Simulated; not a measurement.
# FeSb2 (Pnnm): the volume at zero pressure, part 2 of 4

Where does the pressure of FeSb2 (Pnnm) vanish?

DFT r²SCAN, scalar-relativistic, plane waves, PAW. The steps go on from the part before.

## (3) Another level, run 2

input.yaml

```yaml
crystal:
  lattice:
    - [5.8001116327, 0.0, 0.0]
    - [0.0, 6.5028739955, 0.0]
    - [0.0, 0.0, 3.2726994969]
  atoms:
    - { symbol: Fe, position: [0.0, 0.0, 0.0], spin: 2.5 }
    - { symbol: Fe, position: [0.5, 0.5, 0.5], spin: 2.5 }
    - { symbol: Sb, position: [0.1968552821, 0.645223216, 0.0] }
    - { symbol: Sb, position: [0.8031447179, 0.354776784, 0.0] }
    - { symbol: Sb, position: [0.6968552821, 0.854776784, 0.5] }
    - { symbol: Sb, position: [0.3031447179, 0.145223216, 0.5] }
basis:
  ecutwfc: 500
  ecutrho_ratio: 4
kpoints:
  mp_grid: { grid: [8, 6, 12] }
hamiltonian:
  xc: r2scan
scf:
  occupations: { method: gaussian, width: 0.05 }
output:
  forces: true
  stress: true
  eigenvalues: true
  populations: true
magnetization:
  spin_polarized: true
relax:
  f_tol: 0.02
  max_steps: 40
  cell: { stress_tol: 0.2, fix: [volume] }
```

On the command line:

```sh
dft run input.yaml --threads 4 --pin off --max-ram 10240MiB --backend cpu --events-out ev --progress --plain --runs-dir out
```

Log:

```text
Warning: RAYON_NUM_THREADS=4 ignored (pool sized by the plan → 4); use --threads N
Engine: dft, x86_64-unknown-linux-gnu
Pseudopotentials: kind: paw
Pseudopotential: Fe, paw, valence charge 16, recommended cutoff 500 eV (meta_gga), Fe.paw
Pseudopotential: Sb, paw, valence charge 15, recommended cutoff 500 eV (meta_gga), Sb.paw
Functional definition: r2SCAN
  parameter k0 = 0.174
  parameter k1 = 0.065
  parameter a1 = 4.9479
  exchange = r2scan_x(k0 = k0, k1 = k1, a1 = a1)
  correlation = r2scan_c
Crystal: 6 atoms, lattice volume = 123.438 Å³
Basis set: ecut = 500 eV, 3085 PW (Γ), exchange–correlation on 180×192×96 points (64 copies of the dense FFT grid, shifted against one another)
Bands: 59, of which v1, the nominal top of the filled ones, is band 46 counted from 1 (45 counted from 0)
Symmetry: 8 space group operations
Space group: Pnnm (ITA 58), of the structure as read, at distance tolerance 5.0e-5 Å
Magnetic group: BNS 58.393 (UNI 491), of the structure as read, at distance tolerance 5.0e-5 Å
k-points: 140 of 576
Non-local potential: Fe, projectors of the file, l = 0: 3, l = 1: 2, l = 2: 3, l = 3: 1
Non-local potential: Sb, projectors of the file, l = 0: 2, l = 1: 2, l = 2: 2, l = 3: 2
PAW form: soft (Blöchl's): semilocal exchange-correlation on the pseudo side does not see the compensation charge
PAW frozen core: Fe, regenerated for the run's functional (the file was generated under x = pbe(κ = 0.804, μ = 0.2195149727645171), c = pbe(β = 0.06672455060314922))
PAW frozen core: Sb, regenerated for the run's functional (the file was generated under x = pbe(κ = 0.804, μ = 0.2195149727645171), c = pbe(β = 0.06672455060314922))
PAW one-centre angular grid: Fe, 590 points (default); XC on 160 Gauss nodes
PAW one-centre angular grid: Sb, 590 points (default); XC on 160 Gauss nodes
Initial density: superposition of atomic densities (chi_scale 0.1, normalization cell)
Starting moments: Σ|m| = 5 μB on 2 of 6 sites
Initial wavefunctions: pseudopotential atomic-orbital guess
Functional: x = r2scan, c = r2scan; τ floored in thin density (d = 2e-4 eV/Å³)
iter 1 solved again at ethr=2.20e-3 eV; its pass at ethr=3.10e-3 eV (dr2=2.02e0 eV) is discarded
SCF iter   1: F=—  HF=-34965.284554 eV  |F-HF|=—  |Δ(HF+E_count)|=         —  Δρ=2.19e-2 (↑1.66e-2 ↓2.19e-2)  dr2=2.28e0  dr2_τ=1.89e-2  dr2_m=1.34e-1  M=3.687 μB ∫|m|=5.333 μB  β_m=1.00  ethr=2.20e-3  ⟨swp⟩=2.9  Hψ=93412  notcnv=0
Mixer restart at iter 1: flushing history
preconditioner: auto → Kerker (q_TF=auto, 2.598 Å⁻¹)  [metal: Δε(μ)=0.006 eV  Ē_g=8.555 eV  σ=0.050 eV  W_gap=0.07  n_scr=38 (ndim 8)  ℏωp=20.1 eV  f_vac=0.000  D(μ)=3.78/eV (n_scr^D=26)]
spin=Collinear: Kerker preconditioning applied to the charge; magnetization (m = ρ↑ − ρ↓) channel mixes plain (no charge-response kernel on spin).
SCF iter   2: F=—  HF=-34966.037021 eV  |F-HF|=—  |Δ(HF+E_count)|=   7.52e-1  Δρ=1.47e-2 (↑1.31e-2 ↓1.47e-2)  dr2=1.89e0  dr2_τ=1.94e-3  dr2_m=6.16e-3  M=3.503 μB ∫|m|=5.437 μB  β_m=1.00  ethr=2.20e-3  ⟨swp⟩=3.0  Hψ=26187  notcnv=0  defer=888  κ⁻¹=1.0e0(r=1)
SCF iter   3: F=—  HF=-34967.148856 eV  |F-HF|=—  |Δ(HF+E_count)|=    1.11e0  Δρ=1.35e-2 (↑9.98e-3 ↓1.35e-2)  dr2=1.45e0  dr2_τ=1.31e-3  dr2_m=2.25e-2  M=3.326 μB ∫|m|=5.286 μB  β_m=1.00  ethr=2.06e-3  ⟨swp⟩=2.0  Hψ=21160  notcnv=0  defer=1459  κ⁻¹=1.7e-1(r=2)
SCF iter   4: F=—  HF=-34967.225113 eV  |F-HF|=—  |Δ(HF+E_count)|=   7.63e-2  Δρ=6.94e-3 (↑6.94e-3 ↓6.91e-3)  dr2=3.24e-1  dr2_τ=1.07e-3  dr2_m=9.53e-3  M=2.833 μB ∫|m|=4.783 μB  β_m=1.00  ethr=1.57e-3  ⟨swp⟩=3.0  Hψ=30669  notcnv=0  defer=1459  κ⁻¹=4.3e-2(r=3)
SCF iter   5: F=—  HF=-34966.825253 eV  |F-HF|=—  |Δ(HF+E_count)|=   4.00e-1  Δρ=7.09e-3 (↑6.98e-3 ↓7.09e-3)  dr2=1.04e-1  dr2_τ=1.97e-3  dr2_m=5.69e-3  M=2.560 μB ∫|m|=4.526 μB  β_m=1.00  ethr=3.52e-4  ⟨swp⟩=2.9  Hψ=25672  notcnv=0  defer=1422  κ⁻¹=2.0e-2(r=4)
SCF iter   6: F=—  HF=-34967.831777 eV  |F-HF|=—  |Δ(HF+E_count)|=         —  Δρ=1.77e-2 (↑1.60e-2 ↓1.77e-2)  dr2=8.57e-2  dr2_τ=3.97e-3  dr2_m=2.82e-1  M=2.237 μB ∫|m|=3.837 μB  β_m=1.00  ethr=1.13e-4  ⟨swp⟩=3.0  Hψ=33574  notcnv=0  defer=1422
Mixer restart at iter 6: flushing history
SCF iter   7: F=—  HF=-34967.727638 eV  |F-HF|=—  |Δ(HF+E_count)|=   1.04e-1  Δρ=8.83e-3 (↑8.83e-3 ↓3.57e-3)  dr2=1.47e-1  dr2_τ=5.33e-4  dr2_m=8.27e-3  M=2.256 μB ∫|m|=3.710 μB  β_m=1.00  ethr=5.43e-5  ⟨swp⟩=2.1  Hψ=34131  notcnv=0  defer=1445
SCF iter   8: F=—  HF=-34967.733277 eV  |F-HF|=—  |Δ(HF+E_count)|=   5.64e-3  Δρ=2.10e-3 (↑2.10e-3 ↓1.91e-3)  dr2=1.93e-2  dr2_τ=3.77e-4  dr2_m=6.28e-5  M=2.268 μB ∫|m|=3.690 μB  β_m=1.00  ethr=5.43e-5  ⟨swp⟩=2.1  Hψ=31391  notcnv=0  defer=1445  κ⁻¹=1.0e0(r=1)
SCF iter   9: F=—  HF=-34967.740395 eV  |F-HF|=—  |Δ(HF+E_count)|=   7.12e-3  Δρ=1.05e-3 (↑1.05e-3 ↓8.79e-4)  dr2=4.96e-3  dr2_τ=1.43e-5  dr2_m=3.55e-5  M=2.270 μB ∫|m|=3.672 μB  β_m=1.00  ethr=2.10e-5  ⟨swp⟩=2.0  Hψ=21337  notcnv=0  defer=1445  κ⁻¹=1.6e-2(r=2)
SCF iter  10: F=—  HF=-34967.742579 eV  |F-HF|=—  |Δ(HF+E_count)|=   2.18e-3  Δρ=5.86e-4 (↑5.86e-4 ↓5.86e-4)  dr2=1.66e-3  dr2_τ=8.08e-6  dr2_m=1.55e-5  M=2.268 μB ∫|m|=3.656 μB  β_m=1.00  ethr=5.40e-6  ⟨swp⟩=2.1  Hψ=23806  notcnv=0  defer=1445  κ⁻¹=2.3e-3(r=3)
SCF iter  11: F=—  HF=-34967.743040 eV  |F-HF|=—  |Δ(HF+E_count)|=   4.61e-4  Δρ=4.36e-4 (↑4.36e-4 ↓3.37e-4)  dr2=5.24e-4  dr2_τ=2.77e-6  dr2_m=4.48e-6  M=2.264 μB ∫|m|=3.633 μB  β_m=1.00  ethr=1.80e-6  ⟨swp⟩=2.0  Hψ=32048  notcnv=0  defer=1445  κ⁻¹=1.3e-4(r=4)
SCF iter  12: F=—  HF=-34967.743445 eV  |F-HF|=—  |Δ(HF+E_count)|=   4.05e-4  Δρ=2.60e-4 (↑2.60e-4 ↓2.32e-4)  dr2=3.13e-4  dr2_τ=1.00e-6  dr2_m=4.17e-7  M=2.264 μB ∫|m|=3.635 μB  β_m=1.00  ethr=5.69e-7  ⟨swp⟩=1.8  Hψ=18633  notcnv=0  defer=1446  κ⁻¹=5.1e-5(r=5)
SCF iter  13: F=—  HF=-34967.743500 eV  |F-HF|=—  |Δ(HF+E_count)|=   5.50e-5  Δρ=2.19e-4 (↑2.19e-4 ↓2.00e-4)  dr2=2.56e-4  dr2_τ=6.24e-7  dr2_m=2.48e-7  M=2.264 μB ∫|m|=3.635 μB  β_m=1.00  ethr=3.40e-7  ⟨swp⟩=1.0  Hψ=16520  notcnv=0  defer=1446  κ⁻¹=3.2e-6(r=6)
SCF iter  14: F=—  HF=-34967.743541 eV  |F-HF|=—  |Δ(HF+E_count)|=   4.10e-5  Δρ=7.75e-5 (↑7.40e-5 ↓7.75e-5)  dr2=1.87e-5  dr2_τ=1.60e-7  dr2_m=1.72e-6  M=2.263 μB ∫|m|=3.634 μB  β_m=1.00  ethr=2.79e-7  ⟨swp⟩=2.0  Hψ=19907  notcnv=0  defer=1445  κ⁻¹=2.3e-6(r=7)
SCF iter  15: F=—  HF=-34967.743538 eV  |F-HF|=—  |Δ(HF+E_count)|=   2.55e-6  Δρ=5.27e-5 (↑3.77e-5 ↓5.27e-5)  dr2=2.09e-6  dr2_τ=6.49e-8  dr2_m=1.55e-6  M=2.263 μB ∫|m|=3.634 μB  β_m=1.00  ethr=2.04e-8  ⟨swp⟩=2.0  Hψ=28680  notcnv=0  defer=1445  κ⁻¹=2.2e-6(r=8)
SCF iter  16: F=—  HF=-34967.743540 eV  |F-HF|=—  |Δ(HF+E_count)|=   1.59e-6  Δρ=4.38e-5 (↑3.10e-5 ↓4.38e-5)  dr2=5.90e-6  dr2_τ=2.35e-8  dr2_m=5.51e-8  M=2.263 μB ∫|m|=3.637 μB  β_m=1.00  ethr=2.27e-9  ⟨swp⟩=2.0  Hψ=29482  notcnv=0  defer=1445  κ⁻¹=1.4e-5(r=8)
SCF iter  17: F=—  HF=-34967.743541 eV  |F-HF|=—  |Δ(HF+E_count)|=   8.36e-7  Δρ=2.82e-5 (↑2.82e-5 ↓2.58e-5)  dr2=3.31e-6  dr2_τ=1.06e-8  dr2_m=3.80e-9  M=2.264 μB ∫|m|=3.638 μB  β_m=1.00  ethr=2.27e-9  ⟨swp⟩=1.5  Hψ=18237  notcnv=0  defer=1445  κ⁻¹=6.0e-6(r=8)
SCF iter  18: F=—  HF=-34967.743542 eV  |F-HF|=—  |Δ(HF+E_count)|=   1.61e-6  Δρ=4.31e-6 (↑3.73e-6 ↓4.31e-6)  dr2=4.71e-8  dr2_τ=5.80e-10  dr2_m=1.61e-9  M=2.264 μB ∫|m|=3.638 μB  β_m=1.00  ethr=2.27e-9  ⟨swp⟩=2.0  Hψ=29422  notcnv=0  defer=1445  κ⁻¹=1.9e-6(r=8)
SCF iter  19: F=—  HF=-34967.743542 eV  |F-HF|=—  |Δ(HF+E_count)|=   3.63e-8  Δρ=3.53e-6 (↑3.16e-6 ↓3.53e-6)  dr2=3.77e-8  dr2_τ=1.99e-10  dr2_m=1.79e-10  M=2.264 μB ∫|m|=3.638 μB  β_m=1.00  ethr=5.12e-11  ⟨swp⟩=2.0  Hψ=29429  notcnv=0  defer=1445  κ⁻¹=1.6e-5(r=8)
SCF iter  20: F=—  HF=-34967.743542 eV  |F-HF|=—  |Δ(HF+E_count)|=   1.39e-9  Δρ=3.38e-6 (↑2.54e-6 ↓3.38e-6)  dr2=3.76e-8  dr2_τ=1.26e-10  dr2_m=3.43e-10  M=2.264 μB ∫|m|=3.638 μB  β_m=1.00  ethr=4.10e-11  ⟨swp⟩=2.0  Hψ=29396  notcnv=0  defer=1445  κ⁻¹=3.0e-6(r=8)
SCF iter  21: F=-34967.743542 eV  HF=-34967.743542 eV  |F-HF|=7.55e-9  |Δ(HF+E_count)|=   4.93e-9  Δρ=1.25e-6 (↑9.96e-7 ↓1.25e-6)  dr2=1.61e-9  dr2_τ=3.57e-11  dr2_m=9.85e-10  M=2.264 μB ∫|m|=3.638 μB  ethr=4.09e-11  ⟨swp⟩=9.5  Hψ=71259  notcnv=0
SCF 1 converged in 21 iterations: F = -34967.743542 eV  dr2 = 1.61e-9
relax step   1: F+E_penalty+E_count = -34967.74354224 eV  Δ(F+E_penalty+E_count) = +0.000e0 eV  max|allowed force component| = 1.777e-1 eV/Å  Δτ_max = 0.0000 Å  P = +0.206 GPa  Ω = 123.438 Å³  fix = [volume]  reactions: volume +0.206 GPa  (21 SCF iters, dr2 threshold 1.00e-7 eV, accepted)
[... 22 lines left out ...]
relax step   2: F+E_penalty+E_count = -34967.72102609 eV  Δ(F+E_penalty+E_count) = +2.252e-2 eV  max|allowed force component| = 4.433e-1 eV/Å  Δτ_max = 0.0566 Å  P = +2.436 GPa  Ω = 123.438 Å³  energy of the carried Pulay correction = +2.297e-15 eV  fix = [volume]  (14 SCF iters, dr2 threshold 6.00e-7 eV, rejected (line search))
[... 23 lines left out ...]
relax step   3: F+E_penalty+E_count = -34967.79279008 eV  Δ(F+E_penalty+E_count) = -4.925e-2 eV  max|allowed force component| = 3.963e-2 eV/Å  Δτ_max = 0.0229 Å  P = +1.016 GPa  Ω = 123.438 Å³  energy of the carried Pulay correction = +1.313e-17 eV  fix = [volume]  reactions: volume +1.016 GPa  (17 SCF iters, accepted)
[... 13 lines left out ...]
relax step   4: F+E_penalty+E_count = -34967.79286950 eV  Δ(F+E_penalty+E_count) = -7.942e-5 eV  max|allowed force component| = 1.604e-2 eV/Å  Δτ_max = 0.0072 Å  P = +1.079 GPa  Ω = 123.438 Å³  energy of the carried Pulay correction = +2.625e-17 eV  fix = [volume]  reactions: volume +1.079 GPa  (8 SCF iters, dr2 threshold 3.22e-7 eV, accepted)
[... 13 lines left out ...]
relax step   5: F+E_penalty+E_count = -34967.79420794 eV  Δ(F+E_penalty+E_count) = -1.338e-3 eV  max|allowed force component| = 1.076e-2 eV/Å  Δτ_max = 0.0024 Å  P = +1.122 GPa  Ω = 123.438 Å³  energy of the carried Pulay correction = +2.625e-17 eV  fix = [volume]  reactions: volume +1.122 GPa  (8 SCF iters, dr2 threshold 6.00e-7 eV, accepted)
[... 17 lines left out ...]
relax step   6: F+E_penalty+E_count = -34967.79436769 eV  Δ(F+E_penalty+E_count) = -1.598e-4 eV  max|allowed force component| = 1.077e-2 eV/Å  Δτ_max = 0.0000 Å  P = +1.123 GPa  Ω = 123.438 Å³  fix = [volume]  reactions: volume +1.123 GPa  stress off target by 6.70e-2 GPa on what of the cell is left free  SCF on the basis re-selected at this cell (its energy is not comparable with the rows above)  (11 SCF iters)
basis re-selected at this cell: Δ(F+E_penalty+E_count) = -1.598e-4 eV, ΔP = +0.001 GPa vs the last step (what re-selecting the basis moved, of the pressure what is left beyond the Pulay correction that the steps carried, after the strain that the cell walked since its last selection, with what the two solves' SCF thresholds leave and, on support functions, any second-order correction that the steps lacked; it is no measure of the basis error at this ecutwfc). The dense FFT grid was sized anew with the basis: this SCF ran on 45×48×25 points, the steps before it on 45×48×24, so part of this shift can come from that change (see relax.cell in the input reference). This SCF's stress stands 6.70e-2 GPa from its target on what of the cell is left free (relax.cell.stress_tol is 2.00e-1 GPa) and its largest allowed force component is 1.08e-2 eV/Å (relax.f_tol is 2.00e-2 eV/Å): within both
an SCF from antiferromagnetic starting moments (-2.50, 2.50, 0.00, 0.00, 0.00, 0.00 Bohr magnetons, atom by atom) was not made, so that it is not known whether that order lies lower: the deck asks for what bars it, or types moments that do (magnetization.spin_polarized, in the input reference, names some of the keys), or the run goes by scf.lower_state_search: light, the default, which as a rule tries one only behind a close that has lost an order of both signs, or on which an open d or half-filled 4f shell of a PAW file has lost a moment that was set nearer to Hund's than to what is left; or, under a Hubbard U, one that names an f shell that the input leaves bare beside given moments, or a larger moment for a shell of low spin that is given one. standard, with a start from the atoms, tries one behind each close (in a relaxation, ahead of its steps or at their end). To set out from that order, type those moments (crystal.atoms[].spin; where shells were raised to Hund's moment, beside crystal.symmetry.detect: false) under scf.lower_state_search: light. The bands of the close that named these starting moments, or of the one ahead of a search that led to it (under cold or Methfessel-Paxton smearing those of the Gaussian ahead of it) read a cost of +52.49 meV for the turn to them, carried on from a small turn (+52.49 by the pairs of d shells alone)
SCF converged after 11 iterations
Stability not checked: this state was not tested for a lower state beside it, because the mixer in use, unlike msr1, does not test its closes by its own steps (another_mixer; see scf.mixing.algorithm and scf.lower_state_search)
Magnetization: 2.3801 μB (47.1901 up, 44.8099 down)
Absolute magnetization: 3.7336 μB (∫|ρ↑−ρ↓|, with the PAW one-centre terms)
Spin contamination: 0.2944 ħ² per cell (⟨S²⟩ above its minimum at these occupations)
Per-site moments (μB) at R_I (Å): [(1.4878620930355788, 1.059449524225194), (1.4878620930355766, 1.059449524225194), (-0.05957548611908022, 1.059449524225194), (-0.05957548611908023, 1.0594495242251942), (-0.05957548611908042, 1.059449524225194), (-0.059575486119080465, 1.059449524225194)]
Free energy (F): -34967.794368 eV
Harris-Foulkes:  -34967.794368 eV  (|F-HF|=8.00e-11)
Internal energy: -34967.790981 eV  (E = F + TS)
E sigma→0 (E₀):  -34967.792674 eV
Entropy (-TS):   -0.003387 eV (-0.565 meV/atom)
Fermi energy:    13.395361 eV
--- Per-component energies (eV) ---
  E_band       = -1123.930432
  E_kinetic    = 1537.094755
  E_local      = -11175.275486  (includes V_loc(G=0)·N_el)
  E_nonlocal   = 1900.158267
  E_hartree    = 4996.317090
  E_xc         = -738.205649
  E_vxc        = -750.439530  (∫ρ·V_xc dr)
  E_paw        = -21170.912988  (= ΣΔE_a)
  E_vpaw       = -2679.866169  (= ΣTr[D̂ρ^β])
  E_aug_tail   = 0.000532  (compensation charges beyond the density's cutoff)
  E_vtau       = 51.764085  (kinetic-family band-sum trace: ∫τ·v_τ [+ j·A + Jᵃ·Aᵃ] dr)
  E_ewald      = -10318.412699
  E_core_change = 1.445198  (= ΣΔE_core)
  E_smearing   = -0.003387  (= −TS)
  E_closure    = 0.000000  (closes the sum)
  Σ components = -34967.794368   (vs F -34967.794368, Δ=0.00e0)
--- Forces (eV/Å), atoms counted from 1 ---
  atom   1  Fe     0.00000000     0.00000000     0.00000000
  atom   2  Fe    -0.00000000    -0.00000000     0.00000000
  atom   3  Sb     0.00887153    -0.01077475     0.00000000
  atom   4  Sb    -0.00887153     0.01077475     0.00000000
  atom   5  Sb     0.00887153     0.01077475    -0.00000000
  atom   6  Sb    -0.00887153    -0.01077475     0.00000000
  max |Σ_I F_I| component: 6.94e-18 eV/Å
--- Stress (GPa, compression-positive) ---
        1.058318      -0.000000      -0.000000
       -0.000000       1.189939       0.000000
       -0.000000       0.000000       1.120564
  P = ⅓ Tr σ = 1.1229 GPa (11.229 kbar)
--- Band table (eV; the first three rows and the last of 280) ---
  k-point 0 ↑: bands = ["-77.6952", "-77.6951", "-42.5913", "-42.5913", "-42.3977", "-42.3976", "-42.3120", "-42.3120", "-16.4419", "-16.4314", "-16.3603", "-16.3341", "-16.3298", "-16.3245", "-16.3099", "-16.2961", "-16.2846", "-16.2723", "-16.2673", "-16.2641", "-16.2569", "-16.2561", "-16.2429", "-16.2396", "-16.2334", "-16.2178", "-16.2150", "-16.1914", "0.2939", "3.2720", "3.6048", "4.2187", "7.1043", "8.3219", "9.6182", "9.7664", "10.3339", "10.5983", "10.6057", "11.1402", "11.1802", "11.3032", "11.4401", "11.6921", "11.8372", "11.8596", "13.6500", "14.1232", "17.1542", "17.2933", "17.4731", "18.3554", "18.4291", "18.9016", "19.4493", "19.5791", "21.9102", "22.2605", "22.2749"]
[... 3 lines left out ...]
--- Relaxed structure (5 steps of the walk, 4 accepted, 1 SCFs on fresh bases) ---
  F+E_penalty+E_count = -34967.79436769 eV   max|allowed force component| = 1.077e-2 eV/Å   (the final SCF, on the basis selected at the relaxed cell)
  cell:  # Å, volume = 123.4377 Å³
    - [5.664513593358552, 1.0095998225856306e-33, 1.9069855665398525e-33]
    - [1.1319265641611985e-33, 6.477781824527498, 4.35382614789551e-34]
    - [1.0760121700115114e-33, 2.1911488141501543e-34, 3.364022415634137]
  atoms:
    - { symbol: Fe, position: [1.557731760386476e-21, 8.892086161581463e-20, -4.750778970572623e-36] }
    - { symbol: Fe, position: [0.5, 0.5, 0.5] }
    - { symbol: Sb, position: [0.19907357961732058, 0.6432982396511164, 5.727494849935429e-35] }
    - { symbol: Sb, position: [0.8009264203826796, 0.3567017603488835, -2.815727093778021e-35] }
    - { symbol: Sb, position: [0.6990735796173205, 0.8567017603488836, 0.5] }
    - { symbol: Sb, position: [0.30092642038267947, 0.14329823965111643, 0.5] }
--- Löwdin populations: 6 sites ---
  site symbol       q [e]    m [muB]
     0     Fe     15.7022     1.5206
     1     Fe     15.7022     1.5206
     2     Sb     15.0155    -0.1481
     3     Sb     15.0155    -0.1481
     4     Sb     15.0155    -0.1481
     5     Sb     15.0155    -0.1481
  spilling = 0.005800 (of n_electrons = 92.000000)
```

Run time: 6.9 min. Hardware: 4 threads of Intel Xeon Platinum 8488C (Sapphire Rapids), shared host; peak memory 2.1 GiB.

How the relaxation went:

| step | energy from step 1 (meV/atom) | largest force component (eV/Å) | pressure (GPa) | volume (Å³/atom) |
| --- | --- | --- | --- | --- |
| 1 | 0.0 | 0.178 | 0.21 | 20.573 |
| 2 | 3.8 | 0.443 | 2.44 | 20.573 |
| 3 | -8.2 | 0.040 | 1.02 | 20.573 |
| 4 | -8.2 | 0.016 | 1.08 | 20.573 |
| 5 | -8.4 | 0.011 | 1.12 | 20.573 |
| 6 | -8.5 | 0.011 | 1.12 | 20.573 |

Step 1 is the start. Step 2 was tried and not accepted. Step 6 repeats the geometry before it on a plane-wave basis chosen anew for the final cell, which leaves the energy as it was.

In short: volume 20.573 Å³/atom, pressure 1.12 GPa, metallic, moments in the atoms' spheres Fe 1.49; Sb -0.06 μB.

[end of part 2 of 4]
